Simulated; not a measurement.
# AlAsH (quartet): wB97M-V, B2PLYP, PBE-QIDH, RPA-PBE over vertical spin and charge gaps and displaced geometries, cc-pVDZ

Aim: run AlAsH (quartet) with these functionals over vertical spin and charge gaps and displaced geometries, and hold them against the top wave-function level at the same points.

Method: cc-pVDZ, all electrons in the functionals, frozen cores in the correlation of double hybrids and RPA; program: unnamed code, Gaussian basis.

Plan: wB97M-V, B2PLYP, PBE-QIDH, RPA-PBE, at charge 0, quartet; charge 0, doublet; charge 0, sextet; charge 1, triplet; charge 1, quintet; displaced geometry v1; displaced geometry v2 (not every functional at every point).

32 further runs of the same task are left out: 15 for a known fault of the program, 6 that didn't finish, 11 set aside as unsound or not needed.

## (1) The system

The geometry is a PBE0/def2-TZVP stationary point (not a proven minimum). No spin-orbit coupling is included. The filled d shell of As may be among the frozen orbitals whatever the setting's name suggests; the logs give the count.

3 atoms, charge 0, spin multiplicity 4.

Atoms are counted from 1 here; the program's logs count them from 0.

Bond lengths: Al1–As2 2.494 Å, Al1–H3 1.616 Å. Angles: As2–Al1–H3 114.3°.

As a file:

```
Al    0.00000   -0.11748    1.80573
As    0.00000    0.02461   -0.68464
H     0.00000    1.31550    2.55243
```

No dispersion term is added; wB97M-V holds VV10 nonlocal correlation.

The geometry shown and the zero of energy belong to the point charge 0, quartet. The yardstick, UCCSDT(Q), and other wave-function levels (R restricted, U unrestricted, valence and pair active spaces) come from earlier runs.

## (2) wB97M-V, charge 0, quartet

Contents of in.yaml:

```yaml
crystal:
  periodic: [false, false, false]
  atoms:
    - {symbol: Al, position_ang: [0.000000, -0.117481, 1.805728]}
    - {symbol: As, position_ang: [0.000000, 0.024611, -0.684636]}
    - {symbol: H, position_ang: [0.000000, 1.315495, 2.552431]}
basis:
  gaussian: {orbitals: cc-pVDZ}
magnetization: {spin_polarized: true, initial_magnetization: 3}
hamiltonian: {xc: {name: wB97M-V}}
output: {orbitals: {seedname: orbitals}}
```

Launch:

```bash
> dft run in.yaml --threads 1 --pin off --events-out ev --progress --plain --max-ram 2393MiB
```

What it wrote, cut to the lines that bear on the results:

```text
Functional definition: wB97M-V
  name "wB97M-V"
  cite "Mardirossian & Head-Gordon, J. Chem. Phys. 144, 214110 (2016) doi:10.1063/1.4952647"
  cite "Becke, J. Chem. Phys. 107, 8554 (1997) doi:10.1063/1.475007"
  cite "Vydrov & Van Voorhis, J. Chem. Phys. 133, 244103 (2010) doi:10.1063/1.3521275"
  # Of w^i u^j: cxij and so on, Table III.
[...]
  gx(w, u) = 1 - cx + cx01*u + cx10*w
  gss(w, u) = css00 + css04*u^4 + css10*w + css20*w^2 + css43*w^4*u^3
  gos(w, u) = cos00 + cos10*w + (cos20 + cos21*u)*w^2 + (cos60 + cos61*u)*w^6
[...]
      + integral(e_c_pw_mod_opposite_spin*gos(b97_w_opposite, b97_u_opposite)) + vv10(b, c)
553 factors; integrals over basis functions are off by at most 1.0e-3 eV
165 factors; integrals over basis functions are off by at most 8.0e-6 eV
[...]
mean field -67447.50962408 eV, -2478.6502611210 hartree, gradient 7.4e-5 eV, S^2 3.755797; 1 other end points of the search recorded, 0 dependent functions left out
reference -67447.50965960 eV, -2478.6502624264 hartree; 25, 22 occupied and 25, 28 virtual orbitals, 553 factors
Total energy: -67447.50965960 eV, -2478.6502624264 hartree
```

Wall time 5 s (1 thread of Intel Xeon 6975P-C, shared host).

From the report: ⟨S²⟩ of the determinant 3.756 (pure quartet: 3.75).

## (3) wB97M-V, charge 0, doublet

in.yaml: that of step 2 with these lines changed.

```diff
@@ -8,4 +8,4 @@
   gaussian: {orbitals: cc-pVDZ}
-magnetization: {spin_polarized: true, initial_magnetization: 3}
+magnetization: {spin_polarized: true, initial_magnetization: 1}
 hamiltonian: {xc: {name: wB97M-V}}
-output: {orbitals: {seedname: orbitals}}
+output: {forces: true, orbitals: {seedname: orbitals}}
```

The command is unchanged.

What it wrote, cut to the lines that bear on the results:

```text
Functional definition: wB97M-V
  name "wB97M-V"
  cite "Mardirossian & Head-Gordon, J. Chem. Phys. 144, 214110 (2016) doi:10.1063/1.4952647"
  cite "Becke, J. Chem. Phys. 107, 8554 (1997) doi:10.1063/1.475007"
  cite "Vydrov & Van Voorhis, J. Chem. Phys. 133, 244103 (2010) doi:10.1063/1.3521275"
  # Of w^i u^j: cxij and so on, Table III.
[...]
  gx(w, u) = 1 - cx + cx01*u + cx10*w
  gss(w, u) = css00 + css04*u^4 + css10*w + css20*w^2 + css43*w^4*u^3
  gos(w, u) = cos00 + cos10*w + (cos20 + cos21*u)*w^2 + (cos60 + cos61*u)*w^6
[...]
      + integral(e_c_pw_mod_opposite_spin*gos(b97_w_opposite, b97_u_opposite)) + vv10(b, c)
553 factors; integrals over basis functions are off by at most 1.0e-3 eV
165 factors; integrals over basis functions are off by at most 8.0e-6 eV
[...]
mean field -67447.70007675 eV, -2478.6572601275 hartree, gradient 1.6e-5 eV, S^2 1.457252; 10 other end points of the search recorded, 0 dependent functions left out
[...]
reference -67447.70011263 eV, -2478.6572614460 hartree; 24, 23 occupied and 26, 27 virtual orbitals, 553 factors
Total energy: -67447.70011263 eV, -2478.6572614460 hartree
Atom 0 at     0.000000    -0.117481     1.805728 Å, force     0.000000     0.479627    -1.079386 eV/Å
Atom 1 at     0.000000     0.024611    -0.684636 Å, force    -0.000000    -0.227847     0.904278 eV/Å
Atom 2 at     0.000000     1.315495     2.552431 Å, force     0.000000    -0.251780     0.175109 eV/Å
Dipole moment:    -0.000000    -0.086176     0.278675 e Å
```

Run time: 34 s. Hardware: 1 thread of Intel Xeon 6975P-C, shared host; peak memory 0.26 GiB.

From the report: ⟨S²⟩ of the determinant 1.457 (pure doublet: 0.75). The determinant is far from a pure spin state, so its energy mixes those of several spin states (harmless only where they are near-degenerate, as at dissociation).

From charge 0, quartet: -0.190 eV.

## (4) wB97M-V, charge 0, sextet

in.yaml: that of step 3 with these lines changed.

```diff
@@ -8,3 +8,3 @@
   gaussian: {orbitals: cc-pVDZ}
-magnetization: {spin_polarized: true, initial_magnetization: 1}
+magnetization: {spin_polarized: true, initial_magnetization: 5}
 hamiltonian: {xc: {name: wB97M-V}}
```

Launched as before.

What it wrote, cut to the lines that bear on the results:

```text
Functional definition: wB97M-V
  name "wB97M-V"
  cite "Mardirossian & Head-Gordon, J. Chem. Phys. 144, 214110 (2016) doi:10.1063/1.4952647"
  cite "Becke, J. Chem. Phys. 107, 8554 (1997) doi:10.1063/1.475007"
  cite "Vydrov & Van Voorhis, J. Chem. Phys. 133, 244103 (2010) doi:10.1063/1.3521275"
  # Of w^i u^j: cxij and so on, Table III.
[...]
  gx(w, u) = 1 - cx + cx01*u + cx10*w
  gss(w, u) = css00 + css04*u^4 + css10*w + css20*w^2 + css43*w^4*u^3
  gos(w, u) = cos00 + cos10*w + (cos20 + cos21*u)*w^2 + (cos60 + cos61*u)*w^6
[...]
      + integral(e_c_pw_mod_opposite_spin*gos(b97_w_opposite, b97_u_opposite)) + vv10(b, c)
553 factors; integrals over basis functions are off by at most 1.0e-3 eV
165 factors; integrals over basis functions are off by at most 8.0e-6 eV
[...]
mean field -67443.89519996 eV, -2478.5174334845 hartree, gradient 3.3e-5 eV, S^2 8.754663; 0 other end points of the search recorded, 0 dependent functions left out
[...]
reference -67443.89523313 eV, -2478.5174347032 hartree; 26, 21 occupied and 24, 29 virtual orbitals, 553 factors
Total energy: -67443.89523313 eV, -2478.5174347032 hartree
Atom 0 at     0.000000    -0.117481     1.805728 Å, force     0.000000    -0.829624     2.493334 eV/Å
Atom 1 at     0.000000     0.024611    -0.684636 Å, force     0.000000     0.452512    -2.112938 eV/Å
Atom 2 at     0.000000     1.315495     2.552431 Å, force    -0.000000     0.377112    -0.380395 eV/Å
Dipole moment:    -0.000000     0.026910    -0.678155 e Å
```

Wall time 5.5 s (1 thread of Intel Xeon 6975P-C, shared host); peak memory 0.25 GiB.

From the report: ⟨S²⟩ of the determinant 8.755 (pure sextet: 8.75).

From charge 0, quartet: +3.614 eV.

## (5) wB97M-V, charge 1, triplet

in.yaml: that of step 4 with these lines changed.

```diff
@@ -8,3 +8,4 @@
   gaussian: {orbitals: cc-pVDZ}
-magnetization: {spin_polarized: true, initial_magnetization: 5}
+total_charge: 1
+magnetization: {spin_polarized: true, initial_magnetization: 2}
 hamiltonian: {xc: {name: wB97M-V}}
```

The command is unchanged.

What it wrote, cut to the lines that bear on the results:

```text
Functional definition: wB97M-V
  name "wB97M-V"
  cite "Mardirossian & Head-Gordon, J. Chem. Phys. 144, 214110 (2016) doi:10.1063/1.4952647"
  cite "Becke, J. Chem. Phys. 107, 8554 (1997) doi:10.1063/1.475007"
  cite "Vydrov & Van Voorhis, J. Chem. Phys. 133, 244103 (2010) doi:10.1063/1.3521275"
  # Of w^i u^j: cxij and so on, Table III.
[...]
  gx(w, u) = 1 - cx + cx01*u + cx10*w
  gss(w, u) = css00 + css04*u^4 + css10*w + css20*w^2 + css43*w^4*u^3
  gos(w, u) = cos00 + cos10*w + (cos20 + cos21*u)*w^2 + (cos60 + cos61*u)*w^6
[...]
      + integral(e_c_pw_mod_opposite_spin*gos(b97_w_opposite, b97_u_opposite)) + vv10(b, c)
553 factors; integrals over basis functions are off by at most 1.0e-3 eV
165 factors; integrals over basis functions are off by at most 8.0e-6 eV
[...]
mean field -67440.27741094 eV, -2478.3844821902 hartree, gradient 5.9e-5 eV, S^2 2.024556; 2 other end points of the search recorded, 0 dependent functions left out
[...]
reference -67440.27744935 eV, -2478.3844836017 hartree; 24, 22 occupied and 26, 28 virtual orbitals, 553 factors
Total energy: -67440.27744935 eV, -2478.3844836017 hartree
Atom 0 at     0.000000    -0.117481     1.805728 Å, force    -0.000000     1.285917    -1.025133 eV/Å
Atom 1 at     0.000000     0.024611    -0.684636 Å, force    -0.000000    -0.524183     0.567336 eV/Å
Atom 2 at     0.000000     1.315495     2.552431 Å, force     0.000000    -0.761734     0.457797 eV/Å
Dipole moment:    -0.000000    -0.310155     1.148652 e Å
```

Wall time 6.5 s (1 thread of Intel Xeon 6975P-C, shared host); peak memory 0.25 GiB.

From the report: ⟨S²⟩ of the determinant 2.025 (pure triplet: 2.00).

From charge 0, quartet: +7.232 eV.

## (6) wB97M-V, charge 1, quintet

in.yaml: that of step 5 with these lines changed.

```diff
@@ -9,4 +9,4 @@
 total_charge: 1
-magnetization: {spin_polarized: true, initial_magnetization: 2}
+magnetization: {spin_polarized: true, initial_magnetization: 4}
 hamiltonian: {xc: {name: wB97M-V}}
-output: {forces: true, orbitals: {seedname: orbitals}}
+output: {orbitals: {seedname: orbitals}}
```

The command is unchanged.

What it wrote, cut to the lines that bear on the results:

```text
Functional definition: wB97M-V
  name "wB97M-V"
  cite "Mardirossian & Head-Gordon, J. Chem. Phys. 144, 214110 (2016) doi:10.1063/1.4952647"
  cite "Becke, J. Chem. Phys. 107, 8554 (1997) doi:10.1063/1.475007"
  cite "Vydrov & Van Voorhis, J. Chem. Phys. 133, 244103 (2010) doi:10.1063/1.3521275"
  # Of w^i u^j: cxij and so on, Table III.
[...]
  gx(w, u) = 1 - cx + cx01*u + cx10*w
  gss(w, u) = css00 + css04*u^4 + css10*w + css20*w^2 + css43*w^4*u^3
  gos(w, u) = cos00 + cos10*w + (cos20 + cos21*u)*w^2 + (cos60 + cos61*u)*w^6
[...]
      + integral(e_c_pw_mod_opposite_spin*gos(b97_w_opposite, b97_u_opposite)) + vv10(b, c)
553 factors; integrals over basis functions are off by at most 1.0e-3 eV
165 factors; integrals over basis functions are off by at most 8.0e-6 eV
[...]
mean field -67438.55595396 eV, -2478.3212198129 hartree, gradient 6.2e-5 eV, S^2 6.008165; 0 other end points of the search recorded, 0 dependent functions left out
reference -67438.55599000 eV, -2478.3212211376 hartree; 25, 21 occupied and 25, 29 virtual orbitals, 553 factors
Total energy: -67438.55599000 eV, -2478.3212211376 hartree
```

It took 4.2 s on 1 thread of Intel Xeon 6975P-C, shared host.

From the report: ⟨S²⟩ of the determinant 6.008 (pure quintet: 6.00).

From charge 0, quartet: +8.954 eV.

## (7) wB97M-V, displaced geometry v1

Contents of in.yaml:

```yaml
crystal:
  periodic: [false, false, false]
  atoms:
    - {symbol: Al, position_ang: [0.000145, -0.106152, 1.814374]}
    - {symbol: As, position_ang: [-0.000688, 0.019798, -0.687143]}
    - {symbol: H, position_ang: [0.047276, 1.369992, 2.507311]}
basis:
  gaussian: {orbitals: cc-pVDZ}
magnetization: {spin_polarized: true, initial_magnetization: 3}
hamiltonian: {xc: {name: wB97M-V}}
output: {forces: true, orbitals: {seedname: orbitals}}
```

The command is unchanged.

What it wrote, cut to the lines that bear on the results:

```text
Functional definition: wB97M-V
  name "wB97M-V"
  cite "Mardirossian & Head-Gordon, J. Chem. Phys. 144, 214110 (2016) doi:10.1063/1.4952647"
  cite "Becke, J. Chem. Phys. 107, 8554 (1997) doi:10.1063/1.475007"
  cite "Vydrov & Van Voorhis, J. Chem. Phys. 133, 244103 (2010) doi:10.1063/1.3521275"
  # Of w^i u^j: cxij and so on, Table III.
[...]
  gx(w, u) = 1 - cx + cx01*u + cx10*w
  gss(w, u) = css00 + css04*u^4 + css10*w + css20*w^2 + css43*w^4*u^3
  gos(w, u) = cos00 + cos10*w + (cos20 + cos21*u)*w^2 + (cos60 + cos61*u)*w^6
[...]
      + integral(e_c_pw_mod_opposite_spin*gos(b97_w_opposite, b97_u_opposite)) + vv10(b, c)
553 factors; integrals over basis functions are off by at most 1.0e-3 eV
165 factors; integrals over basis functions are off by at most 7.5e-6 eV
[...]
mean field -67447.50926370 eV, -2478.6502478774 hartree, gradient 7.8e-5 eV, S^2 3.756153; 2 other end points of the search recorded, 0 dependent functions left out
[...]
reference -67447.50929920 eV, -2478.6502491819 hartree; 25, 22 occupied and 25, 28 virtual orbitals, 553 factors
Total energy: -67447.50929920 eV, -2478.6502491819 hartree
Atom 0 at     0.000145    -0.106152     1.814374 Å, force     0.003737     0.118861     0.024995 eV/Å
Atom 1 at    -0.000688     0.019798    -0.687143 Å, force    -0.000655    -0.020243    -0.014234 eV/Å
Atom 2 at     0.047276     1.369992     2.507311 Å, force    -0.003081    -0.098618    -0.010761 eV/Å
Dipole moment:    -0.004164    -0.141264     0.116187 e Å
```

It took 6 s on 1 thread of Intel Xeon 6975P-C, shared host; peak memory 0.25 GiB.

From the report: ⟨S²⟩ of the determinant 3.756 (pure quartet: 3.75).

From charge 0, quartet: 0.000 eV.

## (8) wB97M-V, displaced geometry v2

Contents of in.yaml:

```yaml
crystal:
  periodic: [false, false, false]
  atoms:
    - {symbol: Al, position_ang: [0.120896, -0.123342, 1.797254]}
    - {symbol: As, position_ang: [-0.043978, 0.027124, -0.681516]}
    - {symbol: H, position_ang: [0.032643, 1.285584, 2.547371]}
basis:
  gaussian: {orbitals: cc-pVDZ}
magnetization: {spin_polarized: true, initial_magnetization: 3}
hamiltonian: {xc: {name: wB97M-V}}
output: {forces: true, orbitals: {seedname: orbitals}}
```

Same command.

What it wrote, cut to the lines that bear on the results:

```text
Functional definition: wB97M-V
  name "wB97M-V"
  cite "Mardirossian & Head-Gordon, J. Chem. Phys. 144, 214110 (2016) doi:10.1063/1.4952647"
  cite "Becke, J. Chem. Phys. 107, 8554 (1997) doi:10.1063/1.475007"
  cite "Vydrov & Van Voorhis, J. Chem. Phys. 133, 244103 (2010) doi:10.1063/1.3521275"
  # Of w^i u^j: cxij and so on, Table III.
[...]
  gx(w, u) = 1 - cx + cx01*u + cx10*w
  gss(w, u) = css00 + css04*u^4 + css10*w + css20*w^2 + css43*w^4*u^3
  gos(w, u) = cos00 + cos10*w + (cos20 + cos21*u)*w^2 + (cos60 + cos61*u)*w^6
[...]
      + integral(e_c_pw_mod_opposite_spin*gos(b97_w_opposite, b97_u_opposite)) + vv10(b, c)
553 factors; integrals over basis functions are off by at most 1.0e-3 eV
165 factors; integrals over basis functions are off by at most 7.3e-6 eV
[...]
mean field -67447.50615612 eV, -2478.6501336759 hartree, gradient 7.0e-5 eV, S^2 3.755632; 2 other end points of the search recorded, 0 dependent functions left out
[...]
reference -67447.50619162 eV, -2478.6501349804 hartree; 25, 22 occupied and 25, 28 virtual orbitals, 553 factors
Total energy: -67447.50619162 eV, -2478.6501349804 hartree
Atom 0 at     0.120896    -0.123342     1.797254 Å, force     0.024136    -0.253292     0.001290 eV/Å
Atom 1 at    -0.043978     0.027124    -0.681516 Å, force    -0.008517     0.012211    -0.121107 eV/Å
Atom 2 at     0.032643     1.285584     2.547371 Å, force    -0.015619     0.241081     0.119817 eV/Å
Dipole moment:     0.018099    -0.120174     0.110038 e Å
```

Run time: 6 s. Hardware: 1 thread of Intel Xeon 6975P-C, shared host.

From the report: ⟨S²⟩ of the determinant 3.756 (pure quartet: 3.75).

From charge 0, quartet: +0.003 eV.

## (9) B2PLYP, charge 0, quartet

Contents of in.yaml:

```yaml
crystal:
  periodic: [false, false, false]
  atoms:
    - {symbol: Al, position_ang: [0.000000, -0.117481, 1.805728]}
    - {symbol: As, position_ang: [0.000000, 0.024611, -0.684636]}
    - {symbol: H, position_ang: [0.000000, 1.315495, 2.552431]}
basis:
  gaussian: {orbitals: cc-pVDZ}
magnetization: {spin_polarized: true, initial_magnetization: 3}
hamiltonian: {xc: {name: B2PLYP}}
correlation: {electrons: outside_noble_gas}
```

Launched as before.

What it wrote, cut to the lines that bear on the results:

```text
Functional definition: B2PLYP
  name "B2PLYP"
  cite "Grimme, J. Chem. Phys. 124, 034108 (2006) doi:10.1063/1.2148954"
  cite "Becke, Phys. Rev. A 38, 3098 (1988) doi:10.1103/PhysRevA.38.3098"
  cite "Lee, Yang & Parr, Phys. Rev. B 37, 785 (1988) doi:10.1103/PhysRevB.37.785"
[...]
553 factors; integrals over basis functions are off by at most 1.0e-3 eV
[...]
mean field -67435.68396584 eV, -2478.2156761961 hartree, gradient 3.2e-6 eV, S^2 3.760693; 2 other end points of the search recorded, 0 dependent functions left out
19 core orbitals not correlated: weight in the atoms' cores, before any rotation towards them, 1.000 or more for the frozen orbitals, at most 0.000 for the correlated occupied ones
reference -67435.68409089 eV, -2478.2156807919 hartree; 6, 3 occupied and 25, 28 virtual orbitals, 553 factors
second order -3.88684224 eV of doubles, -0.00000000 eV of singles
Total energy: -67436.73353830 eV, -2478.2542472726 hartree
```

Wall time 1.6 s (1 thread of Intel Xeon 6975P-C, shared host).

From the report: ⟨S²⟩ of the determinant 3.761 (pure quartet: 3.75).

## (10) B2PLYP, charge 0, doublet

in.yaml: that of step 9 with these lines changed.

```diff
@@ -8,3 +8,3 @@
   gaussian: {orbitals: cc-pVDZ}
-magnetization: {spin_polarized: true, initial_magnetization: 3}
+magnetization: {spin_polarized: true, initial_magnetization: 1}
 hamiltonian: {xc: {name: B2PLYP}}
```

The command is unchanged.

What it wrote, cut to the lines that bear on the results:

```text
Functional definition: B2PLYP
  name "B2PLYP"
  cite "Grimme, J. Chem. Phys. 124, 034108 (2006) doi:10.1063/1.2148954"
  cite "Becke, Phys. Rev. A 38, 3098 (1988) doi:10.1103/PhysRevA.38.3098"
  cite "Lee, Yang & Parr, Phys. Rev. B 37, 785 (1988) doi:10.1103/PhysRevB.37.785"
[...]
553 factors; integrals over basis functions are off by at most 1.0e-3 eV
[...]
mean field -67435.81027512 eV, -2478.2203179769 hartree, gradient 2.6e-6 eV, S^2 1.572031; 14 other end points of the search recorded, 0 dependent functions left out
19 core orbitals not correlated: weight in the atoms' cores, before any rotation towards them, 1.000 or more for the frozen orbitals, at most 0.000 for the correlated occupied ones
reference -67435.81039985 eV, -2478.2203225603 hartree; 5, 4 occupied and 26, 27 virtual orbitals, 553 factors
second order -4.03157127 eV of doubles, -0.00000000 eV of singles
Total energy: -67436.89892409 eV, -2478.2603250884 hartree
```

Run time: 9.5 s. Hardware: 1 thread of Intel Xeon 6975P-C, shared host.

From the report: ⟨S²⟩ of the determinant 1.572 (pure doublet: 0.75). The determinant is far from a pure spin state, so its energy mixes those of several spin states (harmless only where they are near-degenerate, as at dissociation).

From charge 0, quartet: -0.165 eV.

## (11) B2PLYP, charge 0, sextet

in.yaml: that of step 10 with these lines changed.

```diff
@@ -8,3 +8,3 @@
   gaussian: {orbitals: cc-pVDZ}
-magnetization: {spin_polarized: true, initial_magnetization: 1}
+magnetization: {spin_polarized: true, initial_magnetization: 5}
 hamiltonian: {xc: {name: B2PLYP}}
```

Launched as before.

What it wrote, cut to the lines that bear on the results:

```text
Functional definition: B2PLYP
  name "B2PLYP"
  cite "Grimme, J. Chem. Phys. 124, 034108 (2006) doi:10.1063/1.2148954"
  cite "Becke, Phys. Rev. A 38, 3098 (1988) doi:10.1103/PhysRevA.38.3098"
  cite "Lee, Yang & Parr, Phys. Rev. B 37, 785 (1988) doi:10.1103/PhysRevB.37.785"
[...]
553 factors; integrals over basis functions are off by at most 1.0e-3 eV
[...]
mean field -67432.30388870 eV, -2478.0914606525 hartree, gradient 8.2e-6 eV, S^2 8.757845; 0 other end points of the search recorded, 0 dependent functions left out
19 core orbitals not correlated: weight in the atoms' cores, before any rotation towards them, 1.000 or more for the frozen orbitals, at most 0.000 for the correlated occupied ones
reference -67432.30401473 eV, -2478.0914652839 hartree; 7, 2 occupied and 24, 29 virtual orbitals, 553 factors
second order -3.51150172 eV of doubles, -0.00000000 eV of singles
Total energy: -67433.25212019 eV, -2478.1263075171 hartree
```

Wall time 1.2 s (1 thread of Intel Xeon 6975P-C, shared host).

From the report: ⟨S²⟩ of the determinant 8.758 (pure sextet: 8.75).

From charge 0, quartet: +3.481 eV.

## (12) B2PLYP, charge 1, triplet

in.yaml: that of step 11 with these lines changed.

```diff
@@ -8,3 +8,4 @@
   gaussian: {orbitals: cc-pVDZ}
-magnetization: {spin_polarized: true, initial_magnetization: 5}
+total_charge: 1
+magnetization: {spin_polarized: true, initial_magnetization: 2}
 hamiltonian: {xc: {name: B2PLYP}}
```

Launched as before.

What it wrote, cut to the lines that bear on the results:

```text
Functional definition: B2PLYP
  name "B2PLYP"
  cite "Grimme, J. Chem. Phys. 124, 034108 (2006) doi:10.1063/1.2148954"
  cite "Becke, Phys. Rev. A 38, 3098 (1988) doi:10.1103/PhysRevA.38.3098"
  cite "Lee, Yang & Parr, Phys. Rev. B 37, 785 (1988) doi:10.1103/PhysRevB.37.785"
[...]
553 factors; integrals over basis functions are off by at most 1.0e-3 eV
[...]
mean field -67428.44697661 eV, -2477.9497217473 hartree, gradient 3.5e-6 eV, S^2 2.067707; 2 other end points of the search recorded, 0 dependent functions left out
19 core orbitals not correlated: weight in the atoms' cores, before any rotation towards them, 1.000 or more for the frozen orbitals, at most 0.000 for the correlated occupied ones
reference -67428.44710559 eV, -2477.9497264876 hartree; 5, 3 occupied and 26, 28 virtual orbitals, 553 factors
second order -3.93537533 eV of doubles, -0.00000000 eV of singles
Total energy: -67429.50965693 eV, -2477.9887745291 hartree
```

It took 1.7 s on 1 thread of Intel Xeon 6975P-C, shared host.

From the report: ⟨S²⟩ of the determinant 2.068 (pure triplet: 2.00).

From charge 0, quartet: +7.224 eV.

(Continued in part 2 of 2.)
